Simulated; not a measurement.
# AlGaN2: rattled cells

This session takes AlGaN2 and sets out to compute energies and forces of randomly disturbed cells.

Program: an electronic-structure code. Level of theory: DFT LDA, scalar-relativistic, plane waves, PAW. These are calculated values, not measurements.

1 further run of the same task is left out (set aside as unsound or not needed).

### Step 1. The structure to begin with

The structure is tetragonal, space group P-4m2 (No. 115). Conventional cell: a = 3.141 Å, b = 3.141 Å, c = 4.424 Å, α = 90.00°, β = 90.00°, γ = 90.00°. Around Al (site symmetry -4m2) lie 4 N at 1.89 Å. Ga (site symmetry -4m2) is surrounded by 4 N at 1.95 Å. Around N (site symmetry 2mm) lie 2 Al at 1.89 Å and 2 Ga at 1.95 Å.

As a file:

```cif
data_structure
_symmetry_space_group_name_H-M 'P-4m2'
_symmetry_Int_Tables_number 115
_cell_length_a 3.1409
_cell_length_b 3.1409
_cell_length_c 4.4238
_cell_angle_alpha 90.000
_cell_angle_beta 90.000
_cell_angle_gamma 90.000
_cell_volume 43.64
loop_
_atom_site_label
_atom_site_type_symbol
_atom_site_symmetry_multiplicity
_atom_site_Wyckoff_symbol
_atom_site_fract_x
_atom_site_fract_y
_atom_site_fract_z
_atom_site_occupancy
Al1 Al 1 c 0.50000 0.50000 0.50000 1
Ga1 Ga 1 a 0.00000 0.00000 0.00000 1
N1 N 2 g 0.50000 0.00000 0.73826 1
```

It goes back to an entry of the Materials Project, which need not be the stable form.

No relaxation comes first: the listed cell is the starting point.

### Step 2. Zero of energy

The reference gives a free energy of -4971.8729 eV, pressure -4.97 GPa, largest force 0.197 eV/Å and gap on the mesh 2.86 eV. It was computed beforehand with the settings of the runs below.

### Step 3. The scan: rattled cells

All atoms are moved at random with no net shift, in some cells together with a random strain.

### Step 4. At rms move = 0.136 Å

Input file input.yaml:

```yaml
crystal:
  lattice:
    - [3.1283592162, 0.0016692114, 0.0089327567]
    - [0.0016692114, 3.1524004359, -0.004023914]
    - [0.0125815394, -0.0056675709, 4.398417166]
  atoms:
    - { symbol: Al, position: [0.4903380918, 0.4656740766, 0.5054330389] }
    - { symbol: Ga, position: [0.0115761742, 0.0003422281, -0.0048009625] }
    - { symbol: "N", position: [0.5370047583, -0.0003700092, 0.7596593305] }
    - { symbol: "N", position: [-0.0389190243, 0.5343537045, 0.2397085931] }
basis:
  ecutwfc: 420
kpoints:
  mp_grid: { grid: [8, 8, 6] }
hamiltonian:
  xc: lda
scf:
  occupations: { method: gaussian, width: 0.05 }
output:
  forces: true
  stress: true
  eigenvalues: true
```

Command:

```
dft run input.yaml --threads 2 --pin off --max-ram 5120MiB --backend cpu --events-out ev --progress --plain --runs-dir out
```

The program printed (excerpt; [...] marks lines left out):

```text
Warning: RAYON_NUM_THREADS=2 ignored (pool sized by the plan → 2); use --threads N
[...]
Pseudopotentials: kind: paw
Pseudopotential: Al, paw, valence charge 3, recommended cutoff 420 eV (normal), Al.paw
Pseudopotential: Ga, paw, valence charge 13, recommended cutoff 420 eV (normal), Ga.paw
Pseudopotential: N, paw, valence charge 5, recommended cutoff 420 eV (normal), N.paw
Functional definition: SPW92
[...]
Crystal: 4 atoms, lattice volume = 43.376 Å³
Basis set: ecut = 420 eV, 853 PW (Γ)
Bands: 17, of which v1, the nominal top of the filled ones, is band 13 counted from 1 (12 counted from 0)
Symmetry: 1 space group operations
Space group: P1 (ITA 1), of the structure as read, at distance tolerance 3.5e-5 Å
k-points: 196 of 384 (time reversal used)
[...]
SCF iter   1: F=—  HF=-4971.279387 eV  |F-HF|=—  |Δ(HF+E_count)|=         —  Δρ=1.10e-2  dr2=5.23e-2  ethr=1.77e-3  ⟨swp⟩=5.3  Hψ=16678  notcnv=0
[...]
SCF iter   6: F=-4971.263648 eV  HF=-4971.263648 eV  |F-HF|=4.28e-9  |Δ(HF+E_count)|=   1.94e-8  Δρ=4.35e-6  dr2=8.66e-9  ethr=3.85e-10  ⟨swp⟩=5.0  Hψ=15412  notcnv=0
[...]
SCF converged after 6 iterations
Free energy (F): -4971.263648 eV
[...]
E sigma→0 (E₀):  -4971.263648 eV
Fermi energy:    9.793421 eV
[...]
--- Forces (eV/Å), atoms counted from 1 ---
  atom   1  Al    -0.16423315     1.71304731    -0.73362557
  atom   2  Ga     0.98843008     1.20280757     0.73419046
  atom   3  N     -2.21040178    -0.65849843    -2.23578306
  atom   4  N      1.38623041    -2.25735937     2.23522763
[...]
--- Stress (GPa, compression-positive) ---
        0.053043       0.612508       1.164808
        0.612508      -3.031678      -5.333028
        1.164808      -5.333029       1.529959
  P = ⅓ Tr σ = -0.4829 GPa (-4.829 kbar)
--- Band table (eV; the first three rows and the last of 196) ---
  k-point 0: bands = ["-7.3274", "-6.0134", "-4.8809", "-4.8375", "-4.7981", "-4.5836", "-3.1300", "2.7035", "5.7789", "5.9044", "8.0415", "8.2078", "8.5756", "11.0112", "11.4665", "15.6655", "18.5926"]
[...]
```

It took 2.6 s on 2 threads of AMD EPYC 9R45 (Zen 5), shared host; peak memory 0.48 GiB.

### Step 5. Changing settings: xc rpbe, pseudopotentials.kind nc, pseudopotentials.accuracy standard, ecutwfc left out

input.yaml: that of step 4 with these lines changed.

```diff
@@ -10,4 +10,2 @@
     - { symbol: "N", position: [-0.0389190243, 0.5343537045, 0.2397085931] }
-basis:
-  ecutwfc: 420
 kpoints:
@@ -15,3 +13,4 @@
 hamiltonian:
-  xc: lda
+  xc: rpbe
+  pseudopotentials: { kind: nc, accuracy: standard }
 scf:
@@ -20,3 +19,3 @@
   forces: true
+  eigenvalues: true
   stress: true
-  eigenvalues: true
```

Command:

```
dft run input.yaml --threads 2 --pin off --max-ram 5120MiB --backend cpu --events-out ev --progress --plain --runs-dir out
```

The program printed (excerpt; [...] marks lines left out):

```text
Warning: RAYON_NUM_THREADS=2 ignored (pool sized by the plan → 2); use --threads N
[...]
Pseudopotentials: kind: nc
Pseudopotential: Al, nc, valence charge 3, recommended cutoff 544.227725 eV (normal), Al.nc.paw (PseudoDojo's, or run here from an input of PseudoDojo's; its table is named by hamiltonian.pseudopotentials.accuracy)
Pseudopotential: Ga, nc, valence charge 13, recommended cutoff 1088.45545 eV (normal), Ga.nc.paw (PseudoDojo's, or run here from an input of PseudoDojo's; its table is named by hamiltonian.pseudopotentials.accuracy)
Pseudopotential: N, nc, valence charge 5, recommended cutoff 1142.878222 eV (normal), N.nc.paw (PseudoDojo's, or run here from an input of PseudoDojo's; its table is named by hamiltonian.pseudopotentials.accuracy)
Functional definition: RPBE
[...]
Crystal: 4 atoms, lattice volume = 43.376 Å³
[...]
SCF iter   9: F=-2713.530812 eV  HF=-2713.530812 eV  |F-HF|=8.07e-9  |Δ(HF+E_count)|=   2.13e-7  Δρ=5.87e-6  dr2=7.85e-9  ethr=3.85e-10  ⟨swp⟩=6.2  Hψ=17295  notcnv=0
[...]
SCF converged after 9 iterations
Free energy (F): -2713.530812 eV
[...]
E sigma→0 (E₀):  -2713.530812 eV
Fermi energy:    10.720264 eV
[...]
--- Forces (eV/Å), atoms counted from 1 ---
  atom   1  Al    -0.22778945     1.76501460    -0.75009217
  atom   2  Ga     1.20416425     1.36579993     0.77777454
  atom   3  N     -2.35787086    -0.70925396    -2.72866311
  atom   4  N      1.38148106    -2.42157424     2.70090132
[...]
--- Stress (GPa, compression-positive) ---
       13.450013       0.721489       1.005659
        0.721489       9.895098      -6.339628
        1.005659      -6.339628      14.480689
  P = ⅓ Tr σ = 12.6086 GPa (126.086 kbar)
--- Band table (eV; the first three rows and the last of 196) ---
  k-point 0: bands = ["-6.5210", "-5.1975", "-3.9864", "-3.9334", "-3.8953", "-3.7010", "-2.3828", "3.7095", "6.7190", "6.8483", "8.9362", "9.0994", "9.4620", "11.9785", "12.5125", "16.8847", "19.7609"]
[...]
```

It took 11 s on 2 threads of AMD EPYC 9R45 (Zen 5), shared host; peak memory 0.68 GiB.

| run | ending | energy change | pressure (GPa) | gap (eV) | force (eV/Å) | cycles | time |
| --- | --- | --- | --- | --- | --- | --- | --- |
| step 4 | converged | - | -0.5 | 2.44 | 3.47 | 6 | 2.6 s |
| variant | converged | not comparable | 12.6 | 2.52 | 3.88 | 9 | 11 s |

After a change of functional and potentials the difference of the totals has no physical meaning; the pressure goes from -0.5 to 12.6 GPa, the gap on the mesh goes from 2.44 to 2.52 eV and the largest force goes from 3.47 to 3.88 eV/Å. The cutoff changed too. Cost: 9 SCF cycles against 6, 11 s against 2.6 s.

### Step 6. At rms move = 0.127 Å

Input file input.yaml:

```yaml
crystal:
  lattice:
    - [3.1768483914, -0.0025489834, 0.0141904654]
    - [-0.0025489834, 3.1052303785, -0.0061448291]
    - [0.0199868758, -0.0086548209, 4.4200908384]
  atoms:
    - { symbol: Al, position: [0.4878564436, 0.4587815335, 0.479431334] }
    - { symbol: Ga, position: [0.0004181216, -0.0045441938, 0.0073800404] }
    - { symbol: "N", position: [0.5064448828, -0.0024104459, 0.762106762] }
    - { symbol: "N", position: [0.005280552, 0.5481731062, 0.2510818636] }
basis:
  ecutwfc: 420
kpoints:
  mp_grid: { grid: [8, 8, 6] }
hamiltonian:
  xc: lda
scf:
  occupations: { method: gaussian, width: 0.05 }
output:
  forces: true
  stress: true
  eigenvalues: true
```

Command:

```
dft run input.yaml --threads 2 --pin off --max-ram 5120MiB --backend cpu --events-out ev --progress --plain --runs-dir out
```

The program printed (excerpt; [...] marks lines left out):

```text
Warning: RAYON_NUM_THREADS=2 ignored (pool sized by the plan → 2); use --threads N
[...]
[... 5 set-up lines as earlier in the session ...]
[...]
Crystal: 4 atoms, lattice volume = 43.602 Å³
Basis set: ecut = 420 eV, 859 PW (Γ)
Bands: 17, of which v1, the nominal top of the filled ones, is band 13 counted from 1 (12 counted from 0)
[... 2 set-up lines as earlier in the session ...]
k-points: 196 of 384 (time reversal used)
[...]
SCF iter   1: F=—  HF=-4971.240227 eV  |F-HF|=—  |Δ(HF+E_count)|=         —  Δρ=1.09e-2  dr2=5.18e-2  ethr=1.77e-3  ⟨swp⟩=5.4  Hψ=16964  notcnv=0
[...]
SCF iter   6: F=-4971.224674 eV  HF=-4971.224674 eV  |F-HF|=8.89e-9  |Δ(HF+E_count)|=   2.18e-8  Δρ=4.68e-6  dr2=1.28e-8  ethr=3.85e-10  ⟨swp⟩=5.0  Hψ=15790  notcnv=0
[...]
SCF converged after 6 iterations
Free energy (F): -4971.224674 eV
[...]
E sigma→0 (E₀):  -4971.224674 eV
Fermi energy:    9.639476 eV
[...]
--- Forces (eV/Å), atoms counted from 1 ---
  atom   1  Al     0.79537092     1.50630192     1.93678266
  atom   2  Ga     0.09609461     2.26461458    -2.24701042
  atom   3  N     -0.33433916    -0.29836835    -1.85237703
  atom   4  N     -0.55712544    -3.47255630     2.16261905
[...]
--- Stress (GPa, compression-positive) ---
       -6.894908      -0.783502       0.162058
       -0.783502       3.513366      -8.484184
        0.162058      -8.484186      -0.529749
  P = ⅓ Tr σ = -1.3038 GPa (-13.038 kbar)
--- Band table (eV; the first three rows and the last of 196) ---
  k-point 0: bands = ["-7.4508", "-6.0264", "-4.9826", "-4.9455", "-4.9093", "-4.7061", "-3.2454", "2.5913", "5.4343", "6.0354", "7.9315", "8.1640", "8.6305", "10.6484", "11.6039", "15.4709", "19.0043"]
[...]
```

Run time: 2.7 s. Hardware: 2 threads of AMD EPYC 9R45 (Zen 5), shared host; peak memory 0.49 GiB.

### Step 7. Variant: symmetry.detect false, accuracy medium

input.yaml: that of step 6 with these lines changed.

```diff
@@ -10,2 +10,3 @@
     - { symbol: "N", position: [0.005280552, 0.5481731062, 0.2510818636] }
+  symmetry: { detect: false }
 basis:
@@ -20,3 +21,4 @@
   forces: true
+  eigenvalues: true
   stress: true
-  eigenvalues: true
+accuracy: medium
```

Command:

```
dft run input.yaml --threads 2 --pin off --max-ram 5120MiB --backend cpu --events-out ev --progress --plain --runs-dir out
```

The program printed (excerpt; [...] marks lines left out):

```text
Warning: RAYON_NUM_THREADS=2 ignored (pool sized by the plan → 2); use --threads N
[...]
[... 5 set-up lines as earlier in the session ...]
[...]
Crystal: 4 atoms, lattice volume = 43.602 Å³
Basis set: ecut = 420 eV, 859 PW (Γ)
Bands: 17, of which v1, the nominal top of the filled ones, is band 13 counted from 1 (12 counted from 0)
[... 1 set-up line as earlier in the session ...]
k-points: 196 of 384 (time reversal used)
[...]
SCF iter   1: F=—  HF=-4971.240227 eV  |F-HF|=—  |Δ(HF+E_count)|=         —  Δρ=1.09e-2  dr2=5.18e-2  ethr=1.77e-3  ⟨swp⟩=5.4  Hψ=16964  notcnv=0
[...]
SCF iter   6: F=-4971.224674 eV  HF=-4971.224674 eV  |F-HF|=8.89e-9  |Δ(HF+E_count)|=   2.18e-8  Δρ=4.68e-6  dr2=1.28e-8  ethr=3.85e-10  ⟨swp⟩=5.0  Hψ=15790  notcnv=0
[...]
SCF converged after 6 iterations
Free energy (F): -4971.224674 eV
[...]
E sigma→0 (E₀):  -4971.224674 eV
Fermi energy:    9.639476 eV
[...]
--- Forces (eV/Å), atoms counted from 1 ---
  atom   1  Al     0.79537092     1.50630192     1.93678266
  atom   2  Ga     0.09609461     2.26461458    -2.24701042
  atom   3  N     -0.33433916    -0.29836835    -1.85237703
  atom   4  N     -0.55712544    -3.47255630     2.16261905
[...]
--- Stress (GPa, compression-positive) ---
       -6.894908      -0.783502       0.162058
       -0.783502       3.513366      -8.484184
        0.162058      -8.484186      -0.529749
  P = ⅓ Tr σ = -1.3038 GPa (-13.038 kbar)
--- Band table (eV; the first three rows and the last of 196) ---
  k-point 0: bands = ["-7.4508", "-6.0264", "-4.9826", "-4.9455", "-4.9093", "-4.7061", "-3.2454", "2.5913", "5.4343", "6.0354", "7.9315", "8.1640", "8.6305", "10.6484", "11.6039", "15.4709", "19.0043"]
[...]
```

Run time: 2.4 s. Hardware: 2 threads of AMD EPYC 9R45 (Zen 5), shared host; peak memory 0.49 GiB.

| run | ending | energy change | pressure (GPa) | gap (eV) | force (eV/Å) | cycles | time |
| --- | --- | --- | --- | --- | --- | --- | --- |
| step 6 | converged | 0 | -1.3 | 2.02 | 4.13 | 6 | 2.7 s |
| variant | converged | 0.0 meV/atom | -1.3 | 2.02 | 4.13 | 6 | 2.4 s |

Energy and cycle count are those of the reference, so the change (use of symmetry) left the result and the number of cycles as they were.

### Step 8. At rms move = 0.064 Å

Input file input.yaml:

```yaml
crystal:
  lattice:
    - [3.0542271107, -0.0269447572, -0.0930973207]
    - [-0.0269447572, 3.3251851424, -0.0405426819]
    - [-0.1311249861, -0.0571032394, 4.4664520298]
  atoms:
    - { symbol: Al, position: [0.5028249434, 0.4745744311, 0.4848628467] }
    - { symbol: Ga, position: [-0.0052777114, 0.0064854131, 0.002412577] }
    - { symbol: "N", position: [0.5014001139, 0.0058871842, 0.7497968751] }
    - { symbol: "N", position: [0.0010526541, 0.5130529716, 0.2629277012] }
basis:
  ecutwfc: 420
kpoints:
  mp_grid: { grid: [8, 8, 6] }
hamiltonian:
  xc: lda
scf:
  occupations: { method: gaussian, width: 0.05 }
output:
  forces: true
  stress: true
  eigenvalues: true
```

Command:

```
dft run input.yaml --threads 2 --pin off --max-ram 5120MiB --backend cpu --events-out ev --progress --plain --runs-dir out
```

The program printed (excerpt; [...] marks lines left out):

```text
[...]
SCF converged after 6 iterations
Free energy (F): -4971.279858 eV
[...]
E sigma→0 (E₀):  -4971.279858 eV
Fermi energy:    8.834557 eV
[...]
--- Forces (eV/Å), atoms counted from 1 ---
  atom   1  Al     0.75447203     0.76415759     2.13013661
  atom   2  Ga     1.07688876    -0.11375621     0.35652040
  atom   3  N     -0.98913889    -0.30233317    -1.47736890
  atom   4  N     -0.84223063    -0.34806517    -1.00930458
[...]
--- Stress (GPa, compression-positive) ---
       11.343400       0.875882      13.549677
        0.875881     -25.090542       3.794360
       13.549677       3.794360      -7.412719
  P = ⅓ Tr σ = -7.0533 GPa (-70.533 kbar)
--- Band table (eV; the first three rows and the last of 196) ---
  k-point 0: bands = ["-7.5667", "-6.4621", "-5.5596", "-5.5152", "-5.4904", "-5.3368", "-3.9160", "2.2133", "4.9423", "5.6433", "7.2723", "7.6587", "7.8014", "9.8677", "10.9993", "15.0259", "17.4204"]
[...]
```

It took 2.6 s on 2 threads of AMD EPYC 9R45 (Zen 5), shared host; peak memory 0.5 GiB.

### Step 9. rms move = 0.106 Å

Input file input.yaml:

```yaml
crystal:
  lattice:
    - [3.1408770487, 0.0, 0.0]
    - [0.0, 3.1408770487, 0.0]
    - [0.0, 0.0, 4.42383794]
  atoms:
    - { symbol: Al, position: [0.5188151561, 0.5218326475, 0.5050735515] }
    - { symbol: Ga, position: [-0.0073192209, 0.0213914045, 0.017267401] }
    - { symbol: "N", position: [0.4974144481, -0.0226143071, 0.7104497544] }
    - { symbol: "N", position: [-0.0089103833, 0.4793902551, 0.2672092931] }
basis:
  ecutwfc: 420
kpoints:
  mp_grid: { grid: [8, 8, 6] }
hamiltonian:
  xc: lda
scf:
  occupations: { method: gaussian, width: 0.05 }
output:
  forces: true
  stress: true
  eigenvalues: true
```

Command:

```
dft run input.yaml --threads 2 --pin off --max-ram 5120MiB --backend cpu --events-out ev --progress --plain --runs-dir out
```

The program printed (excerpt; [...] marks lines left out):

```text
Warning: RAYON_NUM_THREADS=2 ignored (pool sized by the plan → 2); use --threads N
[...]
[... 5 set-up lines as earlier in the session ...]
[...]
Crystal: 4 atoms, lattice volume = 43.642 Å³
Basis set: ecut = 420 eV, 855 PW (Γ)
Bands: 17, of which v1, the nominal top of the filled ones, is band 13 counted from 1 (12 counted from 0)
[... 2 set-up lines as earlier in the session ...]
k-points: 196 of 384 (time reversal used)
[...]
SCF iter   1: F=—  HF=-4971.179098 eV  |F-HF|=—  |Δ(HF+E_count)|=         —  Δρ=1.16e-2  dr2=5.98e-2  ethr=1.77e-3  ⟨swp⟩=5.4  Hψ=16851  notcnv=0
[...]
SCF iter   6: F=-4971.161641 eV  HF=-4971.161641 eV  |F-HF|=1.92e-8  |Δ(HF+E_count)|=   1.53e-8  Δρ=6.42e-6  dr2=2.58e-8  ethr=3.85e-10  ⟨swp⟩=5.0  Hψ=15762  notcnv=0
[...]
SCF converged after 6 iterations
Free energy (F): -4971.161641 eV
[...]
E sigma→0 (E₀):  -4971.161641 eV
Fermi energy:    9.511297 eV
[...]
--- Forces (eV/Å), atoms counted from 1 ---
  atom   1  Al    -1.18515161    -3.48254926    -1.19016475
  atom   2  Ga     0.12839970    -2.00542942    -2.18172480
  atom   3  N     -0.04564917     3.55195101     3.72536632
  atom   4  N      1.10240305     1.93600954    -0.35346307
[...]
--- Stress (GPa, compression-positive) ---
       -6.528517      -1.252054      -3.350941
       -1.252052       9.876192      12.714741
       -3.350940      12.714740      -1.359323
  P = ⅓ Tr σ = 0.6628 GPa (6.628 kbar)
--- Band table (eV; the first three rows and the last of 196) ---
  k-point 0: bands = ["-7.4182", "-5.9826", "-5.2901", "-5.2255", "-5.2222", "-5.1134", "-3.6975", "2.3837", "5.6420", "5.7520", "7.2688", "7.9800", "8.3040", "10.7186", "11.8960", "15.4128", "18.7219"]
[...]
```

Run time: 2.6 s. Hardware: 2 threads of AMD EPYC 9R45 (Zen 5), shared host; peak memory 0.49 GiB.

### Step 10. rms move = 0.327 Å

Input file input.yaml:

```yaml
crystal:
  lattice:
    - [3.1869742593, -0.0892221853, 0.0821299198]
    - [-0.0892221853, 3.1231212751, -0.0237527919]
    - [0.115677707, -0.0334551466, 4.379576523]
  atoms:
    - { symbol: Al, position: [0.620653982, 0.5379884119, 0.5053328067] }
    - { symbol: Ga, position: [-0.0089085917, 0.0759075048, 0.0329666991] }
    - { symbol: "N", position: [0.4600845183, -0.089805891, 0.7439701501] }
    - { symbol: "N", position: [-0.0718299086, 0.4759099743, 0.2177303442] }
basis:
  ecutwfc: 420
kpoints:
  mp_grid: { grid: [8, 8, 6] }
hamiltonian:
  xc: lda
scf:
  occupations: { method: gaussian, width: 0.05 }
output:
  forces: true
  stress: true
  eigenvalues: true
```

Command:

```
dft run input.yaml --threads 2 --pin off --max-ram 5120MiB --backend cpu --events-out ev --progress --plain --runs-dir out
```

The program printed (excerpt; [...] marks lines left out):

```text
Warning: RAYON_NUM_THREADS=2 ignored (pool sized by the plan → 2); use --threads N
[...]
[... 5 set-up lines as earlier in the session ...]
[...]
Crystal: 4 atoms, lattice volume = 43.525 Å³
Basis set: ecut = 420 eV, 861 PW (Γ)
Bands: 17, of which v1, the nominal top of the filled ones, is band 13 counted from 1 (12 counted from 0)
[... 2 set-up lines as earlier in the session ...]
k-points: 196 of 384 (time reversal used)
[...]
SCF iter   1: F=—  HF=-4966.538844 eV  |F-HF|=—  |Δ(HF+E_count)|=         —  Δρ=1.08e-2  dr2=5.11e-2  ethr=1.77e-3  ⟨swp⟩=5.5  Hψ=17557  notcnv=0
[...]
SCF iter   6: F=-4966.523392 eV  HF=-4966.523392 eV  |F-HF|=1.20e-8  |Δ(HF+E_count)|=   5.75e-8  Δρ=7.38e-6  dr2=1.72e-8  ethr=3.85e-10  ⟨swp⟩=5.0  Hψ=15832  notcnv=0
[...]
SCF converged after 6 iterations
Free energy (F): -4966.523392 eV
[...]
E sigma→0 (E₀):  -4966.523392 eV
Fermi energy:    9.603968 eV
[...]
--- Forces (eV/Å), atoms counted from 1 ---
  atom   1  Al    -4.63942464    -3.60298445     4.26521721
  atom   2  Ga     2.52354484   -14.22120363   -10.01538128
  atom   3  N     -0.64876980     5.74353412     2.46128591
  atom   4  N      2.76468515    12.08071451     3.28893805
[...]
--- Stress (GPa, compression-positive) ---
       10.604916     -20.465197     -30.910109
      -20.465196      58.460457      51.944303
      -30.910108      51.944307      57.008137
  P = ⅓ Tr σ = 42.0245 GPa (420.245 kbar)
--- Band table (eV; the first three rows and the last of 196) ---
  k-point 0: bands = ["-8.7656", "-6.1078", "-5.6846", "-5.4877", "-5.4487", "-5.3048", "-3.6176", "2.4507", "5.6961", "5.8799", "7.2037", "8.3279", "8.5527", "10.6552", "11.0975", "14.4689", "18.8274"]
[...]
```

It took 2.5 s on 2 threads of AMD EPYC 9R45 (Zen 5), shared host; peak memory 0.49 GiB.

[end of part 1 of 2]
